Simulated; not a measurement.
# BPd3: from a guess to a relaxed structure, part 2 of 2

Where does this trial cell of BPd3 go when cell and atoms are let free?

DFT PBE, scalar-relativistic, plane waves, PAW. The steps go on from the part before.

## (4) Spin check on a coarse mesh

Contents of input.yaml:

```yaml
crystal:
  lattice:
    - [0.0, 2.9922115421, 2.9922115421]
    - [2.9922115421, 0.0, 2.9922115421]
    - [2.9922115421, 2.9922115421, 0.0]
  atoms:
    - { symbol: B, position: [0.0, 0.0, 0.0] }
    - { symbol: Pd, position: [0.75, 0.75, 0.75], spin: 1.0 }
    - { symbol: Pd, position: [0.25, 0.25, 0.25], spin: 1.0 }
    - { symbol: Pd, position: [0.5, 0.5, 0.5], spin: 1.0 }
basis:
  ecutwfc: 420
kpoints:
  mp_grid: { grid: [6, 6, 6] }
hamiltonian:
  xc: pbe
scf:
  occupations: { method: gaussian, width: 0.1 }
  lower_state_search: "off"
output:
  forces: true
  stress: true
  eigenvalues: true
  populations: true
magnetization:
  spin_polarized: true
```

On the command line:

```console
$ dft run input.yaml --threads 1 --pin off --max-ram 2560MiB --backend cpu --events-out ev --progress --plain --runs-dir out
```

The log of the run:

```text
[... 47 lines left out ...]
SCF 1 converged in 15 iterations: F = -21072.824710 eV  dr2 = 1.02e-11
SCF converged after 15 iterations
Magnetization: -0.0000 μB (28.5000 up, 28.5000 down)
Absolute magnetization: 0.0000 μB (∫|ρ↑−ρ↓|, with the PAW one-centre terms)
Spin contamination: 0.0000 ħ² per cell (⟨S²⟩ above its minimum at these occupations)
Per-site moments (μB) at R_I (Å): [(-2.338905515993725e-6, 1.068924123694189), (-6.794503723417886e-7, 1.068924123694189), (-6.794503720881769e-7, 1.0689241236941893), (-6.444549743715795e-7, 1.0689241236941893)]
Free energy (F): -21072.824710 eV
Harris-Foulkes:  -21072.824710 eV  (|F-HF|=2.91e-11)
Internal energy: -21072.812186 eV  (E = F + TS)
E sigma→0 (E₀):  -21072.818448 eV
Entropy (-TS):   -0.012524 eV (-3.131 meV/atom)
Fermi energy:    17.952000 eV
--- Per-component energies (eV) ---
  E_band       = -487.270399
  E_kinetic    = 1581.965799
  E_local      = -6113.198806  (includes V_loc(G=0)·N_el)
  E_nonlocal   = 664.676893
  E_hartree    = 2520.772808
  E_xc         = -535.841661
  E_vxc        = -670.156261  (∫ρ·V_xc dr)
  E_paw        = -11330.034131  (= ΣΔE_a)
  E_vpaw       = -992.104147  (= ΣTr[D̂ρ^β])
  E_aug_tail   = 0.000557  (compensation charges beyond the density's cutoff)
  E_ewald      = -7861.153645
  E_smearing   = -0.012524  (= −TS)
  E_closure    = 0.000000  (closes the sum)
  Σ components = -21072.824710   (vs F -21072.824710, Δ=0.00e0)
--- Forces (eV/Å), atoms counted from 1 ---
  atom   1  B     -0.00000000     0.00000000    -0.00000000
  atom   2  Pd     0.00000000    -0.00000000     0.00000000
  atom   3  Pd     0.00000000    -0.00000000    -0.00000000
  atom   4  Pd     0.00000000    -0.00000000    -0.00000000
  max |Σ_I F_I| component: 5.55e-17 eV/Å
--- Stress (GPa, compression-positive) ---
       -0.221575       0.000000      -0.000000
        0.000000      -0.221575      -0.000000
        0.000000      -0.000000      -0.221575
  P = ⅓ Tr σ = -0.2216 GPa (-2.216 kbar)
--- Band table (eV; the first three rows and the last of 32) ---
  k-point 0 ↑: bands = ["-66.5254", "-66.5022", "-65.9979", "-32.2837", "-32.2837", "-32.2837", "-32.2594", "-32.2594", "-32.2594", "-31.7307", "-31.7307", "-31.7307", "8.6332", "12.8546", "12.8546", "13.1422", "13.1422", "13.1422", "14.3863", "14.3863", "14.3863", "16.8978", "16.8978", "16.8978", "17.0786", "17.0786", "17.1276", "17.1276", "19.4338", "20.9467", "20.9467", "20.9467", "25.9620", "25.9620", "25.9620", "28.1465"]
  k-point 1 ↑: bands = ["-66.5231", "-66.5033", "-65.9991", "-32.3038", "-32.2919", "-32.2919", "-32.2548", "-32.2548", "-32.2348", "-31.7360", "-31.7271", "-31.7271", "8.9692", "12.7954", "12.7954", "12.9301", "13.4675", "13.4675", "14.3746", "14.3746", "14.5416", "16.1348", "16.4080", "16.4080", "17.0585", "17.0585", "17.2584", "17.2584", "19.6633", "21.0201", "21.0201", "21.2111", "23.9561", "25.6345", "25.6345", "28.3954"]
  k-point 2 ↑: bands = ["-66.5176", "-66.5065", "-66.0014", "-32.3039", "-32.3039", "-32.3028", "-32.2498", "-32.2498", "-32.2309", "-31.7428", "-31.7201", "-31.7201", "9.8095", "12.7259", "12.9460", "12.9460", "13.7598", "13.7598", "14.0474", "14.5626", "14.5626", "15.6606", "15.6898", "15.6898", "16.9530", "16.9530", "17.2298", "17.2298", "18.9100", "20.9565", "21.1384", "21.1384", "23.8955", "24.9958", "24.9958", "28.6975"]
  k-point 15 ↓: bands = ["-66.5121", "-66.5093", "-66.0043", "-32.3687", "-32.3294", "-32.2969", "-32.2498", "-32.2028", "-32.1990", "-31.7565", "-31.7187", "-31.7037", "10.4424", "12.6268", "12.7973", "13.5688", "13.9194", "14.0826", "14.5387", "14.5838", "14.8927", "15.4287", "15.8907", "16.1052", "16.4623", "16.7682", "17.1973", "17.2685", "17.7963", "17.8881", "17.9287", "23.1073", "25.2058", "25.4652", "25.6097", "28.1233"]
--- Löwdin populations: 4 sites ---
  site symbol       q [e]    m [muB]
     0      B      4.5375    -0.0000
     1     Pd     17.2444    -0.0000
     2     Pd     17.2444    -0.0000
     3     Pd     17.3521    -0.0000
  spilling = 0.010908 (of n_electrons = 57.000000)
```

Run time: 21 s. Hardware: 1 thread of Intel Xeon at 2.50GHz (Skylake/Cascade Lake), shared host; peak memory 0.35 GiB.

By site:

```tsv
atom	Löwdin electrons
B1	4.54
Pd2	17.24
Pd3	17.24
Pd4	17.35
```

The Löwdin counts miss 0.62 of the 57 electrons, which the atomic orbitals do not span, so they are no charges.

The same cell is solved with trial moments on Pd. The largest site moment that stays is 0.00 μB and the cell's total 0.00 μB. The workflow keeps spin only above 0.25 μB on a site, so the next run goes without spin.

## (5) Relaxation on the finer mesh

The end of the coarse run is made exact in the group found at a tolerance of 0.06 Å and reduced to its primitive cell.

Contents of input.yaml:

```yaml
crystal:
  lattice:
    - [0.0, 2.9922115421, 2.9922115421]
    - [2.9922115421, 0.0, 2.9922115421]
    - [2.9922115421, 2.9922115421, 0.0]
  atoms:
    - { symbol: B, position: [0.0, 0.0, 0.0] }
    - { symbol: Pd, position: [0.75, 0.75, 0.75] }
    - { symbol: Pd, position: [0.25, 0.25, 0.25] }
    - { symbol: Pd, position: [0.5, 0.5, 0.5] }
basis:
  ecutwfc: 420
kpoints:
  mp_grid: { grid: [14, 14, 14] }
hamiltonian:
  xc: pbe
scf:
  occupations: { method: gaussian, width: 0.1 }
output:
  forces: true
  stress: true
  eigenvalues: true
relax:
  adjacent_minimum: "off"
  f_tol: 0.01
  max_steps: 80
  cell: { stress_tol: 0.05 }
```

On the command line:

```console
$ dft run input.yaml --threads 1 --pin off --max-ram 2560MiB --backend cpu --events-out ev --progress --plain --runs-dir out
```

The log of the run:

```text
Warning: RAYON_NUM_THREADS=1 ignored (pool sized by the plan → 1); use --threads N
[... 9 set-up lines as earlier in the session ...]
Crystal: 4 atoms, lattice volume = 53.581 Å³
Basis set: ecut = 420 eV, 1067 PW (Γ), exchange–correlation on 60×60×60 points (8 copies of the dense FFT grid, shifted against one another)
Bands: 35, of which v1, the nominal top of the filled ones, is band 29 counted from 1 (28 counted from 0)
[... 2 set-up lines as earlier in the session ...]
k-points: 104 of 2744
[... 8 set-up lines as earlier in the session ...]
SCF iter   1: F=—  HF=-21072.819580 eV  |F-HF|=—  |Δ(HF+E_count)|=         —  Δρ=7.16e-3  dr2=4.82e-2  ethr=1.77e-3  ⟨swp⟩=5.3  Hψ=14190  notcnv=0
preconditioner: auto → Kerker (q_TF=auto, 2.757 Å⁻¹)  [metal: Δε(μ)=0.023 eV  Ē_g=7.708 eV  σ=0.100 eV  W_gap=0.13  n_scr=14 (ndim 8)  ℏωp=29.1 eV  f_vac=0.000  D(μ)=2.05/eV (n_scr^D=14)]
SCF iter   2: F=—  HF=-21072.815618 eV  |F-HF|=—  |Δ(HF+E_count)|=   3.96e-3  Δρ=3.19e-3  dr2=1.21e-2  ethr=8.46e-5  ⟨swp⟩=1.0  Hψ=4472  notcnv=0
SCF iter   3: F=—  HF=-21072.814077 eV  |F-HF|=—  |Δ(HF+E_count)|=   1.54e-3  Δρ=8.23e-4  dr2=6.62e-4  ethr=2.12e-5  ⟨swp⟩=1.1  Hψ=3461  notcnv=0
SCF iter   4: F=—  HF=-21072.813957 eV  |F-HF|=—  |Δ(HF+E_count)|=   1.20e-4  Δρ=1.83e-4  dr2=1.05e-5  ethr=1.16e-6  ⟨swp⟩=1.8  Hψ=3679  notcnv=0
SCF iter   5: F=—  HF=-21072.813956 eV  |F-HF|=—  |Δ(HF+E_count)|=   1.17e-6  Δρ=2.97e-5  dr2=3.24e-7  ethr=1.84e-8  ⟨swp⟩=2.3  Hψ=5386  notcnv=0
SCF iter   6: F=-21072.813956 eV  HF=-21072.813956 eV  |F-HF|=7.14e-9  |Δ(HF+E_count)|=   7.86e-8  Δρ=4.28e-6  dr2=1.21e-8  ethr=1.75e-10  ⟨swp⟩=6.7  Hψ=13009  notcnv=0
SCF 1 converged in 6 iterations: F = -21072.813956 eV  dr2 = 1.21e-8
relax step   1: F+E_penalty+E_count = -21072.81395563 eV  Δ(F+E_penalty+E_count) = +0.000e0 eV  max|allowed force component| = 3.469e-17 eV/Å  Δτ_max = 0.0000 Å  P = -0.145 GPa  Ω = 53.581 Å³  (6 SCF iters, dr2 threshold 1.00e-7 eV, accepted)
Crystal: 4 atoms, lattice volume = 53.514 Å³
Basis set: ecut = 420 eV, 1037 PW (Γ), exchange–correlation on 60×60×60 points (8 copies of the dense FFT grid, shifted against one another)
[... 2 set-up lines as earlier in the session ...]
iter 1 solved again at ethr=7.82e-8 eV; its pass at ethr=3.10e-3 eV (dr2=4.46e-5 eV) is discarded
SCF iter   1: F=—  HF=-21072.814017 eV  |F-HF|=—  |Δ(HF+E_count)|=         —  Δρ=2.22e-4  dr2=4.90e-5  ethr=7.82e-8  ⟨swp⟩=2.7  Hψ=15372  notcnv=0
preconditioner: auto → Kerker (q_TF=auto, 2.757 Å⁻¹)  [metal: Δε(μ)=0.013 eV  Ē_g=7.692 eV  σ=0.100 eV  W_gap=0.07  n_scr=14 (ndim 8)  ℏωp=29.2 eV  f_vac=0.000  D(μ)=2.17/eV (n_scr^D=14)]
SCF iter   2: F=—  HF=-21072.814012 eV  |F-HF|=—  |Δ(HF+E_count)|=   5.73e-6  Δρ=1.22e-4  dr2=1.61e-5  ethr=7.82e-8  ⟨swp⟩=1.0  Hψ=3640  notcnv=0
SCF iter   3: F=—  HF=-21072.814008 eV  |F-HF|=—  |Δ(HF+E_count)|=   3.26e-6  Δρ=1.96e-5  dr2=3.61e-7  ethr=2.82e-8  ⟨swp⟩=1.1  Hψ=3681  notcnv=0
iter 4 did not close the SCF: its close was put off for the readings that it lacked (scf_convergence_deferred on its scf_iter line)
SCF iter   4: F=-21072.814008 eV  HF=-21072.814008 eV  |F-HF|=1.72e-9  |Δ(HF+E_count)|=   6.98e-8  Δρ=5.27e-6  dr2=8.11e-9  ethr=6.34e-10  ⟨swp⟩=1.4  Hψ=3777  notcnv=0
iter 5 did not close the SCF: its close was put off for the readings that it lacked (scf_convergence_deferred on its scf_iter line)
SCF iter   5: F=-21072.814008 eV  HF=-21072.814008 eV  |F-HF|=1.46e-11  |Δ(HF+E_count)|=  8.51e-10  Δρ=8.22e-7  dr2=2.43e-10  ethr=1.42e-11  ⟨swp⟩=2.2  Hψ=5102  notcnv=0
SCF iter   6: F=-21072.814008 eV  HF=-21072.814008 eV  |F-HF|=0.00e0  |Δ(HF+E_count)|=  2.91e-11  Δρ=1.28e-7  dr2=5.12e-12  ethr=1.00e-12  ⟨swp⟩=1.0  Hψ=7697  notcnv=0
SCF 2 converged in 6 iterations: F = -21072.814008 eV  dr2 = 5.12e-12
relax step   2: F+E_penalty+E_count = -21072.81400830 eV  Δ(F+E_penalty+E_count) = -5.267e-5 eV  max|allowed force component| = 2.961e-16 eV/Å  Δτ_max = 0.0000 Å  P = +0.087 GPa  Ω = 53.514 Å³  energy of the carried Pulay correction = +4.069e-5 eV  (6 SCF iters, dr2 threshold 5.23e-8 eV, accepted)
Crystal: 4 atoms, lattice volume = 53.539 Å³
iter 1 solved again at ethr=1.08e-8 eV; its pass at ethr=3.10e-3 eV (dr2=6.14e-6 eV) is discarded
SCF iter   1: F=—  HF=-21072.814001 eV  |F-HF|=—  |Δ(HF+E_count)|=         —  Δρ=8.27e-5  dr2=6.79e-6  ethr=1.08e-8  ⟨swp⟩=2.7  Hψ=15277  notcnv=0
preconditioner: auto → Kerker (q_TF=auto, 2.757 Å⁻¹)  [metal: Δε(μ)=0.013 eV  Ē_g=7.691 eV  σ=0.100 eV  W_gap=0.07  n_scr=14 (ndim 8)  ℏωp=29.2 eV  f_vac=0.000  D(μ)=2.17/eV (n_scr^D=14)]
SCF iter   2: F=—  HF=-21072.814000 eV  |F-HF|=—  |Δ(HF+E_count)|=   2.66e-7  Δρ=4.57e-5  dr2=2.23e-6  ethr=1.08e-8  ⟨swp⟩=1.0  Hψ=3640  notcnv=0
SCF iter   3: F=—  HF=-21072.814000 eV  |F-HF|=—  |Δ(HF+E_count)|=   4.51e-7  Δρ=7.29e-6  dr2=4.97e-8  ethr=3.91e-9  ⟨swp⟩=1.1  Hψ=3680  notcnv=0
iter 4 did not close the SCF: its close was put off for the readings that it lacked (scf_convergence_deferred on its scf_iter line)
SCF iter   4: F=-21072.814000 eV  HF=-21072.814000 eV  |F-HF|=2.58e-10  |Δ(HF+E_count)|=   9.62e-9  Δρ=1.97e-6  dr2=1.16e-9  ethr=8.72e-11  ⟨swp⟩=1.4  Hψ=3779  notcnv=0
iter 5 did not close the SCF: its close was put off for the readings that it lacked (scf_convergence_deferred on its scf_iter line)
SCF iter   5: F=-21072.814000 eV  HF=-21072.814000 eV  |F-HF|=0.00e0  |Δ(HF+E_count)|=  1.35e-10  Δρ=3.08e-7  dr2=3.34e-11  ethr=2.03e-12  ⟨swp⟩=2.2  Hψ=5125  notcnv=0
SCF iter   6: F=-21072.814000 eV  HF=-21072.814000 eV  |F-HF|=0.00e0  |Δ(HF+E_count)|=    0.00e0  Δρ=4.42e-8  dr2=6.33e-13  ethr=1.00e-12  ⟨swp⟩=1.0  Hψ=7696  notcnv=0
SCF 3 converged in 6 iterations: F = -21072.814000 eV  dr2 = 6.33e-13
relax step   3: F+E_penalty+E_count = -21072.81399983 eV  Δ(F+E_penalty+E_count) = +8.472e-6 eV  max|allowed force component| = 1.203e-16 eV/Å  Δτ_max = 0.0000 Å  P = -0.000 GPa  Ω = 53.539 Å³  energy of the carried Pulay correction = +2.537e-5 eV  (6 SCF iters, dr2 threshold 1.91e-8 eV, accepted)
[... 1 set-up line as earlier in the session ...]
iter 1 solved again at ethr=7.44e-9 eV; its pass at ethr=3.10e-3 eV (dr2=4.24e-6 eV) is discarded
SCF iter   1: F=—  HF=-21072.813971 eV  |F-HF|=—  |Δ(HF+E_count)|=         —  Δρ=2.40e-6  dr2=7.17e-10  ethr=7.44e-9  ⟨swp⟩=3.5  Hψ=23393  notcnv=0
preconditioner: auto → Kerker (q_TF=auto, 2.757 Å⁻¹)  [metal: Δε(μ)=0.013 eV  Ē_g=7.690 eV  σ=0.100 eV  W_gap=0.07  n_scr=14 (ndim 8)  ℏωp=29.2 eV  f_vac=0.000  D(μ)=2.17/eV (n_scr^D=14)]
SCF iter   2: F=—  HF=-21072.813971 eV  |F-HF|=—  |Δ(HF+E_count)|=   5.95e-7  Δρ=1.27e-6  dr2=1.74e-10  ethr=1.26e-12  ⟨swp⟩=2.4  Hψ=6763  notcnv=0
iter 3 did not close the SCF: its close was put off for the readings that it lacked (scf_convergence_deferred on its scf_iter line)
SCF iter   3: F=-21072.813971 eV  HF=-21072.813971 eV  |F-HF|=1.46e-11  |Δ(HF+E_count)|=  1.16e-10  Δρ=4.86e-7  dr2=2.77e-11  ethr=1.00e-12  ⟨swp⟩=1.0  Hψ=3640  notcnv=0
iter 4 did not close the SCF: its close was put off for the readings that it lacked (scf_convergence_deferred on its scf_iter line)
SCF iter   4: F=-21072.813971 eV  HF=-21072.813971 eV  |F-HF|=0.00e0  |Δ(HF+E_count)|=  2.18e-11  Δρ=3.01e-8  dr2=1.95e-13  ethr=1.00e-12  ⟨swp⟩=1.0  Hψ=3640  notcnv=0
iter 5 did not close the SCF: its close was put off for the readings that it lacked (scf_convergence_deferred on its scf_iter line)
SCF iter   5: F=-21072.813971 eV  HF=-21072.813971 eV  |F-HF|=0.00e0  |Δ(HF+E_count)|=    0.00e0  Δρ=7.94e-9  dr2=1.59e-14  ethr=1.00e-12  ⟨swp⟩=1.0  Hψ=3640  notcnv=0
iter 6 did not close the SCF: its close was put off for the readings that it lacked (scf_convergence_deferred on its scf_iter line)
SCF iter   6: F=-21072.813971 eV  HF=-21072.813971 eV  |F-HF|=7.28e-12  |Δ(HF+E_count)|=    0.00e0  Δρ=1.56e-9  dr2=1.12e-15  ethr=1.00e-12  ⟨swp⟩=1.0  Hψ=3640  notcnv=0
SCF iter   7: F=-21072.813971 eV  HF=-21072.813971 eV  |F-HF|=3.64e-12  |Δ(HF+E_count)|=  3.64e-12  Δρ=2.88e-10  dr2=3.98e-17  ethr=1.00e-12  ⟨swp⟩=1.0  Hψ=7696  notcnv=0
SCF 4 converged in 7 iterations: F = -21072.813971 eV  dr2 = 3.98e-17
relax step   4: F+E_penalty+E_count = -21072.81397120 eV  Δ(F+E_penalty+E_count) = +2.863e-5 eV  max|allowed force component| = 1.203e-16 eV/Å  Δτ_max = 0.0000 Å  P = +0.000 GPa  Ω = 53.539 Å³  stress off target by 4.68e-4 GPa  SCF on the basis re-selected at this cell (its energy is not comparable with the rows above)  (7 SCF iters)
basis re-selected at this cell: Δ(F+E_penalty+E_count) = +2.863e-5 eV, ΔP = +0.001 GPa vs the last step (what re-selecting the basis moved, of the pressure what is left beyond the Pulay correction that the steps carried, after the strain that the cell walked since its last selection, with what the two solves' SCF thresholds leave and, on support functions, any second-order correction that the steps lacked; it is no measure of the basis error at this ecutwfc). This SCF's stress stands 4.68e-4 GPa from its target on what of the cell is left free (relax.cell.stress_tol is 5.00e-2 GPa) and its largest allowed force component is 1.20e-16 eV/Å (relax.f_tol is 1.00e-2 eV/Å): within both
SCF converged after 7 iterations
Free energy (F): -21072.813971 eV
Harris-Foulkes:  -21072.813971 eV  (|F-HF|=3.64e-12)
Internal energy: -21072.803131 eV  (E = F + TS)
E sigma→0 (E₀):  -21072.808551 eV
Entropy (-TS):   -0.010840 eV (-2.710 meV/atom)
Fermi energy:    18.019531 eV
--- Per-component energies (eV) ---
  E_band       = -486.283369
  E_kinetic    = 1582.092637
  E_local      = -6110.219104  (includes V_loc(G=0)·N_el)
  E_nonlocal   = 664.715215
  E_hartree    = 2519.740149
  E_xc         = -535.880775
  E_vxc        = -670.208516  (∫ρ·V_xc dr)
  E_paw        = -11330.058657  (= ΣΔE_a)
  E_vpaw       = -992.144495  (= ΣTr[D̂ρ^β])
  E_aug_tail   = 0.000596  (compensation charges beyond the density's cutoff)
  E_ewald      = -7863.193192
  E_smearing   = -0.010840  (= −TS)
  E_closure    = 0.000000  (closes the sum)
  Σ components = -21072.813971   (vs F -21072.813971, Δ=0.00e0)
--- Forces (eV/Å), atoms counted from 1 ---
  atom   1  B      0.00000000    -0.00000000    -0.00000000
  atom   2  Pd    -0.00000000    -0.00000000     0.00000000
  atom   3  Pd     0.00000000     0.00000000    -0.00000000
  atom   4  Pd     0.00000000     0.00000000     0.00000000
  max |Σ_I F_I| component: 2.78e-17 eV/Å
--- Stress (GPa, compression-positive) ---
        0.000468       0.000000      -0.000000
        0.000000       0.000468       0.000000
       -0.000000       0.000000       0.000468
  P = ⅓ Tr σ = 0.0005 GPa (0.005 kbar)
--- Band table (eV; the first three rows and the last of 104) ---
  k-point 0: bands = ["-66.5068", "-66.4835", "-65.9803", "-32.2654", "-32.2654", "-32.2654", "-32.2412", "-32.2412", "-32.2412", "-31.7131", "-31.7131", "-31.7131", "8.6468", "12.8678", "12.8678", "13.1570", "13.1570", "13.1570", "14.4017", "14.4017", "14.4017", "16.9169", "16.9169", "16.9169", "17.0982", "17.0982", "17.1458", "17.1458", "19.4573", "20.9691", "20.9691", "20.9691", "25.9848", "25.9848", "25.9848"]
  k-point 1: bands = ["-66.5064", "-66.4837", "-65.9805", "-32.2730", "-32.2673", "-32.2673", "-32.2400", "-32.2400", "-32.2327", "-31.7143", "-31.7124", "-31.7124", "8.7105", "12.8365", "12.8365", "13.1013", "13.2417", "13.2417", "14.3965", "14.3965", "14.4534", "16.7423", "16.7755", "16.7755", "17.1303", "17.1303", "17.1814", "17.1814", "19.4963", "20.9847", "20.9847", "21.0781", "25.3043", "25.9192", "25.9192"]
  k-point 2: bands = ["-66.5051", "-66.4843", "-65.9812", "-32.2832", "-32.2719", "-32.2719", "-32.2374", "-32.2374", "-32.2199", "-31.7173", "-31.7104", "-31.7104", "8.8964", "12.8083", "12.8083", "12.9838", "13.4181", "13.4181", "14.3890", "14.3890", "14.5427", "16.3134", "16.5225", "16.5225", "17.0922", "17.0922", "17.2624", "17.2624", "19.6319", "21.0255", "21.0255", "21.2314", "24.2559", "25.7371", "25.7371"]
  k-point 103: bands = ["-66.4926", "-66.4913", "-65.9868", "-32.3517", "-32.2903", "-32.2777", "-32.2549", "-32.1832", "-32.1815", "-31.7274", "-31.7106", "-31.6861", "10.4847", "12.6865", "12.7578", "13.5046", "13.9657", "14.3733", "14.5862", "14.7200", "14.8337", "15.0147", "15.8255", "16.1140", "16.5321", "16.8844", "17.1132", "17.2131", "17.8905", "17.9394", "17.9666", "23.7675", "24.8822", "25.3727", "25.4783"]
--- Relaxed structure (3 steps of the walk, 3 accepted, 1 SCFs on fresh bases) ---
  F+E_penalty+E_count = -21072.81397120 eV   max|allowed force component| = 1.203e-16 eV/Å   (the final SCF, on the basis selected at the relaxed cell)
  cell:  # Å, volume = 53.5388 Å³
    - [-7.483827673315397e-35, 2.991435425506957, 2.991435425506957]
    - [2.991435425506957, 8.916901057567283e-35, 2.991435425506957]
    - [2.991435425506957, 2.991435425506957, -1.0111128877777187e-34]
  atoms:
    - { symbol: B, position: [-3.3680455941216135e-35, 2.0805407620297123e-35, 1.9380666715785333e-35] }
    - { symbol: Pd, position: [0.7500000000000001, 0.7500000000000001, 0.7500000000000001] }
    - { symbol: Pd, position: [0.25, 0.25, 0.25] }
    - { symbol: Pd, position: [0.5, 0.5, 0.5] }
```

Wall time 1.8 min (1 thread of Intel Xeon at 2.50GHz (Skylake/Cascade Lake), shared host); peak memory 0.45 GiB.

The steps of the relaxation:

| step | E - E(step 1) (eV/cell) | largest force component (eV/Å) | pressure (GPa) | volume (Å³) |
| --- | --- | --- | --- | --- |
| 1 | 0.0000 | 0.0000 | -0.14 | 53.58 |
| 2 | -0.0001 | 0.0000 | 0.09 | 53.51 |
| 3 | 0.0000 | 0.0000 | 0.00 | 53.54 |
| 4 | 0.0000 | 0.0000 | 0.00 | 53.54 |

Step 1 is the start. Step 4 repeats the geometry before it on a plane-wave basis chosen anew for that cell, so its energy need not be comparable with the rows above.

Lengths and angles in the start's conventional setting:

|  | before | after | change |
| --- | --- | --- | --- |
| a (Å) | 5.984 | 5.983 | 0.0 % |
| b (Å) | 5.984 | 5.983 | 0.0 % |
| c (Å) | 5.984 | 5.983 | 0.0 % |
| volume (Å³/atom) | 13.40 | 13.38 | -0.1 % |
| shortest distance (Å) | 2.591 | 2.591 | 0.0 % |
| space group (0.01 Å) | Fm-3m | Fm-3m | same |

Forces and stress were held to the start's 48 operations: a distortion of lower symmetry was not tested.

## (6) Summary of results

What follows sums up all 2 parts. Changes of volume or cell count from the first structure of part 1.

| quantity | value |
| --- | --- |
| symmetry at the end (tolerance 0.05 Å) | space group Fm-3m (No. 225) |
| conventional cell | a = 5.983 Å, b = 5.983 Å, c = 5.983 Å, α = 90.00°, β = 90.00°, γ = 90.00° |
| volume | 13.38 Å³/atom |
| energy over the elements | +0.41 eV/atom |
| gap on the mesh | none (metal) |

**Reading.** The space group Fm-3m (No. 225) is kept, and the volume per atom shrinks by 2.8 % from the first guess. The formation energy is positive, so the separate elements lie lower. No finished test with a distortion of lower symmetry is shown, so the end may be a saddle point. Other magnetic orders were not searched.
